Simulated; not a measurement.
# SiGe₂ (triplet): PBE, r2SCAN, PBE0, B3LYP, r2SCAN0, wB97M-V over vertical spin and charge gaps and displaced geometries, cc-pVDZ

How well do these functionals follow the top wave-function level for SiGe₂ (triplet) over vertical spin and charge gaps and displaced geometries?

Method: cc-pVDZ, all electrons in the functionals; program: unnamed code, Gaussian basis.

To be run: PBE, r2SCAN, PBE0, B3LYP, r2SCAN0, wB97M-V, at charge 0, triplet; charge 0, singlet; charge 0, quintet; charge 1, doublet; charge 1, quartet; displaced geometry v1; displaced geometry v2 (not every functional at every point).

30 further runs of the same task are left out: 14 that didn't finish, 16 set aside as unsound or not needed. Runs told in other sessions of the task aren't counted.

### 1 The system

The geometry is a PBE0/def2-TZVP stationary point (not a proven minimum). No spin-orbit coupling is included. The filled d shell of Ge may be among the frozen orbitals whatever the setting's name suggests.

3 atoms, charge 0, spin multiplicity 3.

Atoms are counted from 1 here; the program's logs count them from 0.

Bond lengths: Ge1–Ge2 2.453 Å, Ge1–Si3 2.352 Å, Ge2–Si3 2.352 Å. Angles: Ge2–Ge1–Si3 58.6°, Ge1–Ge2–Si3 58.6°, Ge1–Si3–Ge2 62.9°.

Geometry (Å):

```xyz
3
charge 0, multiplicity 3
Ge    0.0000    0.3251    1.2266
Ge    0.0000    0.3251   -1.2266
Si    0.0000   -1.6816    0.0000
```

No dispersion term is added; wB97M-V holds VV10 nonlocal correlation. B3LYP takes the VWN-RPA correlation.

The geometry shown and the zero of energy belong to the point charge 0, triplet. The yardstick, UCCSD(T), and other wave-function levels (R restricted, U unrestricted, valence and pair active spaces) come from earlier runs.

### 2 PBE, charge 0, triplet

in.yaml

```yaml
crystal:
  periodic: [false, false, false]
  atoms:
    - {symbol: Ge, position_ang: [0.000000, 0.325086, 1.226603]}
    - {symbol: Ge, position_ang: [0.000000, 0.325086, -1.226603]}
    - {symbol: Si, position_ang: [0.000000, -1.681598, 0.000000]}
basis:
  gaussian: {orbitals: cc-pVDZ}
magnetization: {spin_polarized: true, initial_magnetization: 2}
hamiltonian: {xc: {name: PBE}}
output: {orbitals: {seedname: orbitals}}
```

Launch:

```console
$ dft run in.yaml --threads 1 --pin off --events-out ev --progress --plain --max-ram 2393MiB
```

Log, shortened:

```text
Functional definition: PBE
  name "PBE"
  cite "Perdew, Burke & Ernzerhof, Phys. Rev. Lett. 77, 3865 (1996) doi:10.1103/PhysRevLett.77.3865"
  parent pbe
[...]
843 factors; integrals over basis functions are off by at most 7.9e-4 eV
[...]
mean field -120889.94843376 eV, -4442.6236627906 hartree, gradient 5.1e-5 eV, S^2 2.002320; 9 other end points of the search recorded, 0 dependent functions left out
reference -120889.94846125 eV, -4442.6236638008 hartree; 40, 38 occupied and 32, 34 virtual orbitals, 843 factors
Total energy: -120889.94846125 eV, -4442.6236638008 hartree
```

Run time: 11 s. Hardware: 1 thread of Arm Neoverse V2, shared host.

From the report: ⟨S²⟩ of the determinant 2.002 (pure triplet: 2.00).

### 3 PBE, charge 0, singlet

in.yaml: that of step 2 with these lines changed.

```diff
@@ -8,3 +8,3 @@
   gaussian: {orbitals: cc-pVDZ}
-magnetization: {spin_polarized: true, initial_magnetization: 2}
+magnetization: {spin_polarized: true, initial_magnetization: 0}
 hamiltonian: {xc: {name: PBE}}
```

The command is unchanged.

Log, shortened:

```text
Functional definition: PBE
  name "PBE"
  cite "Perdew, Burke & Ernzerhof, Phys. Rev. Lett. 77, 3865 (1996) doi:10.1103/PhysRevLett.77.3865"
  parent pbe
[...]
843 factors; integrals over basis functions are off by at most 7.9e-4 eV
[...]
mean field -120889.84787557 eV, -4442.6199673451 hartree, gradient 2.8e-6 eV, S^2 0.957402; 18 other end points of the search recorded, 0 dependent functions left out
reference -120889.84790285 eV, -4442.6199683478 hartree; 39, 39 occupied and 33, 33 virtual orbitals, 843 factors
Total energy: -120889.84790285 eV, -4442.6199683478 hartree
```

It took 36 s on 1 thread of Arm Neoverse V2, shared host.

From the report: ⟨S²⟩ of the determinant 0.957 (pure singlet: 0.00). The determinant of PBE (⟨S²⟩ 0.96) is far from a pure spin state, so its energy mixes those of several spin states; that is harmless only where they are near-degenerate.

From charge 0, triplet: +9.7 kJ/mol.

### 4 PBE, charge 1, quartet

in.yaml: that of step 3 with these lines changed.

```diff
@@ -8,3 +8,4 @@
   gaussian: {orbitals: cc-pVDZ}
-magnetization: {spin_polarized: true, initial_magnetization: 0}
+total_charge: 1
+magnetization: {spin_polarized: true, initial_magnetization: 3}
 hamiltonian: {xc: {name: PBE}}
```

Same command.

Log, shortened:

```text
Functional definition: PBE
  name "PBE"
  cite "Perdew, Burke & Ernzerhof, Phys. Rev. Lett. 77, 3865 (1996) doi:10.1103/PhysRevLett.77.3865"
  parent pbe
[...]
843 factors; integrals over basis functions are off by at most 7.9e-4 eV
[...]
mean field -120881.89047091 eV, -4442.3275381176 hartree, gradient 7.4e-6 eV, S^2 3.755157; 7 other end points of the search recorded, 0 dependent functions left out
reference -120881.89050105 eV, -4442.3275392252 hartree; 40, 37 occupied and 32, 35 virtual orbitals, 843 factors
Total energy: -120881.89050105 eV, -4442.3275392252 hartree
```

It took 11 s on 1 thread of Arm Neoverse V2, shared host.

From the report: ⟨S²⟩ of the determinant 3.755 (pure quartet: 3.75).

From charge 0, triplet: +777.5 kJ/mol.

### 5 PBE, displaced geometry v1

in.yaml

```yaml
crystal:
  periodic: [false, false, false]
  atoms:
    - {symbol: Ge, position_ang: [-0.007286, 0.324857, 1.239986]}
    - {symbol: Ge, position_ang: [-0.008119, 0.308714, -1.224373]}
    - {symbol: Si, position_ang: [0.039845, -1.638660, -0.040383]}
basis:
  gaussian: {orbitals: cc-pVDZ}
magnetization: {spin_polarized: true, initial_magnetization: 2}
hamiltonian: {xc: {name: PBE}}
output: {orbitals: {seedname: orbitals}}
```

Launched as before.

Log, shortened:

```text
Functional definition: PBE
  name "PBE"
  cite "Perdew, Burke & Ernzerhof, Phys. Rev. Lett. 77, 3865 (1996) doi:10.1103/PhysRevLett.77.3865"
  parent pbe
[...]
843 factors; integrals over basis functions are off by at most 7.5e-4 eV
[...]
mean field -120889.90526462 eV, -4442.6220763538 hartree, gradient 1.5e-5 eV, S^2 2.002503; 6 other end points of the search recorded, 0 dependent functions left out
reference -120889.90529192 eV, -4442.6220773572 hartree; 40, 38 occupied and 32, 34 virtual orbitals, 843 factors
Total energy: -120889.90529192 eV, -4442.6220773572 hartree
```

It took 11 s on 1 thread of Arm Neoverse V2, shared host.

From the report: ⟨S²⟩ of the determinant 2.003 (pure triplet: 2.00).

From charge 0, triplet: +4.2 kJ/mol.

### 6 PBE, displaced geometry v2

in.yaml

```yaml
crystal:
  periodic: [false, false, false]
  atoms:
    - {symbol: Ge, position_ang: [0.083379, 0.325474, 1.221192]}
    - {symbol: Ge, position_ang: [-0.081495, 0.333847, -1.220420]}
    - {symbol: Si, position_ang: [-0.004874, -1.705260, -0.001997]}
basis:
  gaussian: {orbitals: cc-pVDZ}
magnetization: {spin_polarized: true, initial_magnetization: 2}
hamiltonian: {xc: {name: PBE}}
output: {orbitals: {seedname: orbitals}}
```

The command is unchanged.

Log, shortened:

```text
Functional definition: PBE
  name "PBE"
  cite "Perdew, Burke & Ernzerhof, Phys. Rev. Lett. 77, 3865 (1996) doi:10.1103/PhysRevLett.77.3865"
  parent pbe
[...]
843 factors; integrals over basis functions are off by at most 7.4e-4 eV
[...]
mean field -120889.95717347 eV, -4442.6239839691 hartree, gradient 5.5e-5 eV, S^2 2.002287; 7 other end points of the search recorded, 0 dependent functions left out
reference -120889.95720103 eV, -4442.6239849819 hartree; 40, 38 occupied and 32, 34 virtual orbitals, 843 factors
Total energy: -120889.95720103 eV, -4442.6239849819 hartree
```

Wall time 13 s (1 thread of Arm Neoverse V2, shared host).

From the report: ⟨S²⟩ of the determinant 2.002 (pure triplet: 2.00).

From charge 0, triplet: -0.8 kJ/mol.

### 7 r2SCAN, charge 0, triplet

in.yaml

```yaml
crystal:
  periodic: [false, false, false]
  atoms:
    - {symbol: Ge, position_ang: [0.000000, 0.325086, 1.226603]}
    - {symbol: Ge, position_ang: [0.000000, 0.325086, -1.226603]}
    - {symbol: Si, position_ang: [0.000000, -1.681598, 0.000000]}
basis:
  gaussian: {orbitals: cc-pVDZ}
magnetization: {spin_polarized: true, initial_magnetization: 2}
hamiltonian: {xc: {name: r2SCAN}}
```

The command is unchanged.

Log, shortened:

```text
Functional definition: r2SCAN
  name "r2SCAN"
  cite "Furness, Kaplan, Ning, Perdew & Sun, J. Phys. Chem. Lett. 11, 8208 (2020) doi:10.1021/acs.jpclett.0c02405"
  cite "Furness, Kaplan, Ning, Perdew & Sun, J. Phys. Chem. Lett. 11, 9248 (2020) doi:10.1021/acs.jpclett.0c03077"
  parent r2scan
[...]
843 factors; integrals over basis functions are off by at most 7.9e-4 eV
[...]
mean field -120909.38131587 eV, -4443.3378080359 hartree, gradient 1.9e-5 eV, S^2 2.005278; 11 other end points of the search recorded, 0 dependent functions left out
reference -120909.38132539 eV, -4443.3378083857 hartree; 40, 38 occupied and 32, 34 virtual orbitals, 843 factors
Total energy: -120909.38132539 eV, -4443.3378083857 hartree
```

It took 32 s on 1 thread of Arm Neoverse V2, shared host.

From the report: ⟨S²⟩ of the determinant 2.005 (pure triplet: 2.00).

### 8 r2SCAN, charge 0, singlet

in.yaml: that of step 7 with these lines changed.

```diff
@@ -8,3 +8,4 @@
   gaussian: {orbitals: cc-pVDZ}
-magnetization: {spin_polarized: true, initial_magnetization: 2}
+magnetization: {spin_polarized: true, initial_magnetization: 0}
 hamiltonian: {xc: {name: r2SCAN}}
+output: {forces: true}
```

Launched as before.

Log:

```text
Functional definition: r2SCAN
  name "r2SCAN"
  cite "Furness, Kaplan, Ning, Perdew & Sun, J. Phys. Chem. Lett. 11, 8208 (2020) doi:10.1021/acs.jpclett.0c02405"
  cite "Furness, Kaplan, Ning, Perdew & Sun, J. Phys. Chem. Lett. 11, 9248 (2020) doi:10.1021/acs.jpclett.0c03077"
  parent r2scan
  parameter k0 = 0.174
  parameter k1 = 0.065
  parameter a1 = 4.9479
  exchange = r2scan_x(k0 = k0, k1 = k1, a1 = a1)
  correlation = r2scan_c
843 factors; integrals over basis functions are off by at most 7.9e-4 eV
mean field evaluation 1: about -120908.0265 eV, gradient 9.8e0 eV
mean field evaluation 2: about -120905.9569 eV, gradient 1.6e1 eV
mean field evaluation 4: about -120908.7769 eV, gradient 2.7e0 eV
mean field evaluation 8: about -120908.7887 eV, gradient 1.9e0 eV
mean field evaluation 16: about -120908.8409 eV, gradient 6.8e-2 eV
mean field evaluation 32: about -120909.3400 eV, gradient 1.1e-5 eV
mean field evaluation 64: about -120909.3400 eV, gradient 4.6e-3 eV
mean field evaluation 96: about -120909.3395 eV, gradient 3.1e-2 eV
mean field evaluation 128: about -120909.2904 eV, gradient 2.5e-1 eV
mean field evaluation 160: about -120908.0566 eV, gradient 4.5e0 eV
mean field evaluation 192: about -120908.3105 eV, gradient 2.1e-3 eV
mean field evaluation 224: about -120908.7456 eV, gradient 5.2e0 eV
mean field evaluation 256: about -120909.1501 eV, gradient 1.2e0 eV
mean field -120909.34000398 eV, -4443.3362898519 hartree, gradient 6.0e-7 eV, S^2 1.003121; 21 other end points of the search recorded, 0 dependent functions left out
the calculation of the forces begins
reference -120909.34001347 eV, -4443.3362902010 hartree; 39, 39 occupied and 33, 33 virtual orbitals, 843 factors
Total energy: -120909.34001347 eV, -4443.3362902010 hartree
Atom 0 at     0.000000     0.325086     1.226603 Å, force     0.000000    -0.132560     0.391630 eV/Å
Atom 1 at     0.000000     0.325086    -1.226603 Å, force     0.000000    -0.132559    -0.391630 eV/Å
Atom 2 at     0.000000    -1.681598     0.000000 Å, force    -0.000000     0.265119     0.000000 eV/Å
Dipole moment:     0.000000     0.016523     0.000000 e Å
```

Run time: 1.9 min. Hardware: 1 thread of Arm Neoverse V2, shared host.

From the report: ⟨S²⟩ of the determinant 1.003 (pure singlet: 0.00). The determinant of r2SCAN (⟨S²⟩ 1.00) is far from a pure spin state, so its energy mixes those of several spin states; that is harmless only where they are near-degenerate.

From charge 0, triplet: +4.0 kJ/mol.

### 9 r2SCAN, charge 1, quartet

in.yaml: that of step 8 with these lines changed.

```diff
@@ -8,4 +8,4 @@
   gaussian: {orbitals: cc-pVDZ}
-magnetization: {spin_polarized: true, initial_magnetization: 0}
+total_charge: 1
+magnetization: {spin_polarized: true, initial_magnetization: 3}
 hamiltonian: {xc: {name: r2SCAN}}
-output: {forces: true}
```

Launched as before.

Log, shortened:

```text
Functional definition: r2SCAN
  name "r2SCAN"
  cite "Furness, Kaplan, Ning, Perdew & Sun, J. Phys. Chem. Lett. 11, 8208 (2020) doi:10.1021/acs.jpclett.0c02405"
  cite "Furness, Kaplan, Ning, Perdew & Sun, J. Phys. Chem. Lett. 11, 9248 (2020) doi:10.1021/acs.jpclett.0c03077"
  parent r2scan
[...]
843 factors; integrals over basis functions are off by at most 7.9e-4 eV
[...]
mean field -120901.28601383 eV, -4443.0403111733 hartree, gradient 8.9e-6 eV, S^2 3.763070; 4 other end points of the search recorded, 0 dependent functions left out
reference -120901.28602460 eV, -4443.0403115689 hartree; 40, 37 occupied and 32, 35 virtual orbitals, 843 factors
Total energy: -120901.28602460 eV, -4443.0403115689 hartree
```

Run time: 19 s. Hardware: 1 thread of Arm Neoverse V2, shared host.

From the report: ⟨S²⟩ of the determinant 3.763 (pure quartet: 3.75).

From charge 0, triplet: +781.1 kJ/mol.

### 10 r2SCAN, displaced geometry v1

in.yaml

```yaml
crystal:
  periodic: [false, false, false]
  atoms:
    - {symbol: Ge, position_ang: [-0.007286, 0.324857, 1.239986]}
    - {symbol: Ge, position_ang: [-0.008119, 0.308714, -1.224373]}
    - {symbol: Si, position_ang: [0.039845, -1.638660, -0.040383]}
basis:
  gaussian: {orbitals: cc-pVDZ}
magnetization: {spin_polarized: true, initial_magnetization: 2}
hamiltonian: {xc: {name: r2SCAN}}
```

Launched as before.

Log, shortened:

```text
Functional definition: r2SCAN
  name "r2SCAN"
  cite "Furness, Kaplan, Ning, Perdew & Sun, J. Phys. Chem. Lett. 11, 8208 (2020) doi:10.1021/acs.jpclett.0c02405"
  cite "Furness, Kaplan, Ning, Perdew & Sun, J. Phys. Chem. Lett. 11, 9248 (2020) doi:10.1021/acs.jpclett.0c03077"
  parent r2scan
[...]
843 factors; integrals over basis functions are off by at most 7.5e-4 eV
[...]
mean field -120909.35278788 eV, -4443.3367596518 hartree, gradient 2.3e-5 eV, S^2 2.005804; 6 other end points of the search recorded, 0 dependent functions left out
reference -120909.35279740 eV, -4443.3367600018 hartree; 40, 38 occupied and 32, 34 virtual orbitals, 843 factors
Total energy: -120909.35279740 eV, -4443.3367600018 hartree
```

It took 28 s on 1 thread of Arm Neoverse V2, shared host.

From the report: ⟨S²⟩ of the determinant 2.006 (pure triplet: 2.00).

From charge 0, triplet: +2.8 kJ/mol.

### 11 r2SCAN, displaced geometry v2

in.yaml

```yaml
crystal:
  periodic: [false, false, false]
  atoms:
    - {symbol: Ge, position_ang: [0.083379, 0.325474, 1.221192]}
    - {symbol: Ge, position_ang: [-0.081495, 0.333847, -1.220420]}
    - {symbol: Si, position_ang: [-0.004874, -1.705260, -0.001997]}
basis:
  gaussian: {orbitals: cc-pVDZ}
magnetization: {spin_polarized: true, initial_magnetization: 2}
hamiltonian: {xc: {name: r2SCAN}}
output: {forces: true}
```

The command is unchanged.

Log:

```text
Functional definition: r2SCAN
  name "r2SCAN"
  cite "Furness, Kaplan, Ning, Perdew & Sun, J. Phys. Chem. Lett. 11, 8208 (2020) doi:10.1021/acs.jpclett.0c02405"
  cite "Furness, Kaplan, Ning, Perdew & Sun, J. Phys. Chem. Lett. 11, 9248 (2020) doi:10.1021/acs.jpclett.0c03077"
  parent r2scan
  parameter k0 = 0.174
  parameter k1 = 0.065
  parameter a1 = 4.9479
  exchange = r2scan_x(k0 = k0, k1 = k1, a1 = a1)
  correlation = r2scan_c
843 factors; integrals over basis functions are off by at most 7.4e-4 eV
mean field evaluation 1: about -120908.7117 eV, gradient 8.6e0 eV
mean field evaluation 2: about -120908.5403 eV, gradient 9.7e0 eV
mean field evaluation 4: about -120909.3613 eV, gradient 1.5e0 eV
mean field evaluation 8: about -120909.3829 eV, gradient 1.6e-2 eV
mean field evaluation 16: about -120909.3829 eV, gradient 3.8e-5 eV
mean field evaluation 32: about -120909.3829 eV, gradient 3.6e-4 eV
mean field evaluation 64: about -120909.2392 eV, gradient 1.6e0 eV
mean field -120909.38287709 eV, -4443.3378654096 hartree, gradient 3.8e-5 eV, S^2 2.005173; 7 other end points of the search recorded, 0 dependent functions left out
the calculation of the forces begins
reference -120909.38288661 eV, -4443.3378657597 hartree; 40, 38 occupied and 32, 34 virtual orbitals, 843 factors
Total energy: -120909.38288661 eV, -4443.3378657597 hartree
Atom 0 at     0.083379     0.325474     1.221192 Å, force     0.004665    -0.024208     0.070064 eV/Å
Atom 1 at    -0.081495     0.333847    -1.220420 Å, force    -0.004195    -0.039858    -0.060482 eV/Å
Atom 2 at    -0.004874    -1.705260    -0.001997 Å, force    -0.000469     0.064066    -0.009582 eV/Å
Dipole moment:     0.000133     0.053897    -0.000253 e Å
```

Run time: 35 s. Hardware: 1 thread of Arm Neoverse V2, shared host.

From the report: ⟨S²⟩ of the determinant 2.005 (pure triplet: 2.00).

From charge 0, triplet: -0.2 kJ/mol.

### 12 PBE0, charge 0, triplet

in.yaml

```yaml
crystal:
  periodic: [false, false, false]
  atoms:
    - {symbol: Ge, position_ang: [0.000000, 0.325086, 1.226603]}
    - {symbol: Ge, position_ang: [0.000000, 0.325086, -1.226603]}
    - {symbol: Si, position_ang: [0.000000, -1.681598, 0.000000]}
basis:
  gaussian: {orbitals: cc-pVDZ}
magnetization: {spin_polarized: true, initial_magnetization: 2}
hamiltonian: {xc: {name: PBE0}}
output: {orbitals: {seedname: orbitals}}
```

Launched as before.

Log, shortened:

```text
Functional definition: PBE0
  name "PBE0"
  cite "Adamo & Barone, J. Chem. Phys. 110, 6158 (1999) doi:10.1063/1.478522"
  cite "Perdew, Burke & Ernzerhof, Phys. Rev. Lett. 77, 3865 (1996) doi:10.1103/PhysRevLett.77.3865"
  parent pbe
[...]
843 factors; integrals over basis functions are off by at most 7.9e-4 eV
[...]
mean field -120893.24616811 eV, -4442.7448522928 hartree, gradient 1.8e-5 eV, S^2 2.004407; 3 other end points of the search recorded, 0 dependent functions left out
reference -120893.24618880 eV, -4442.7448530529 hartree; 40, 38 occupied and 32, 34 virtual orbitals, 843 factors
Total energy: -120893.24618880 eV, -4442.7448530529 hartree
```

It took 6 s on 1 thread of Arm Neoverse V2, shared host.

From the report: ⟨S²⟩ of the determinant 2.004 (pure triplet: 2.00).

### 13 PBE0, charge 0, singlet

in.yaml: that of step 12 with these lines changed.

```diff
@@ -8,4 +8,4 @@
   gaussian: {orbitals: cc-pVDZ}
-magnetization: {spin_polarized: true, initial_magnetization: 2}
+magnetization: {spin_polarized: true, initial_magnetization: 0}
 hamiltonian: {xc: {name: PBE0}}
-output: {orbitals: {seedname: orbitals}}
+output: {forces: true, orbitals: {seedname: orbitals}}
```

The command is unchanged.

Log:

```text
Functional definition: PBE0
  name "PBE0"
  cite "Adamo & Barone, J. Chem. Phys. 110, 6158 (1999) doi:10.1063/1.478522"
  cite "Perdew, Burke & Ernzerhof, Phys. Rev. Lett. 77, 3865 (1996) doi:10.1103/PhysRevLett.77.3865"
  parent pbe
  parameter a = 0.25
  parameter kappa = 0.804
  parameter beta = 0.06672455060314922
  exchange = (1 - a)*pbe_x(kappa = kappa, mu = beta*pi^2/3) + a*exact_x
  correlation = pbe_c(beta = beta)
843 factors; integrals over basis functions are off by at most 7.9e-4 eV
mean field evaluation 1: about -120892.0858 eV, gradient 9.0e0 eV
mean field evaluation 2: about -120891.4268 eV, gradient 1.2e1 eV
mean field evaluation 4: about -120892.7372 eV, gradient 4.0e-1 eV
mean field evaluation 8: about -120892.7597 eV, gradient 1.7e-2 eV
mean field evaluation 16: about -120892.7597 eV, gradient 2.1e-5 eV
mean field evaluation 32: about -120893.1585 eV, gradient 6.2e-6 eV
mean field evaluation 64: about -120893.0816 eV, gradient 1.1e0 eV
mean field evaluation 96: about -120892.2558 eV, gradient 2.4e-1 eV
mean field evaluation 128: about -120892.9317 eV, gradient 3.3e0 eV
mean field -120893.15848473 eV, -4442.7416299879 hartree, gradient 6.1e-6 eV, S^2 0.987032; 17 other end points of the search recorded, 0 dependent functions left out
the calculation of the forces begins
reference -120893.15850534 eV, -4442.7416307452 hartree; 39, 39 occupied and 33, 33 virtual orbitals, 843 factors
Total energy: -120893.15850534 eV, -4442.7416307452 hartree
Atom 0 at     0.000000     0.325086     1.226603 Å, force     0.000000    -0.166205     0.480754 eV/Å
Atom 1 at     0.000000     0.325086    -1.226603 Å, force     0.000000    -0.166205    -0.480755 eV/Å
Atom 2 at     0.000000    -1.681598     0.000000 Å, force     0.000000     0.332410     0.000000 eV/Å
Dipole moment:     0.000000     0.019557    -0.000000 e Å
```

Run time: 39 s. Hardware: 1 thread of Arm Neoverse V2, shared host.

From the report: ⟨S²⟩ of the determinant 0.987 (pure singlet: 0.00). The determinant of PBE0 (⟨S²⟩ 0.99) is far from a pure spin state, so its energy mixes those of several spin states; that is harmless only where they are near-degenerate.

From charge 0, triplet: +8.5 kJ/mol.

[end of part 1 of 3]
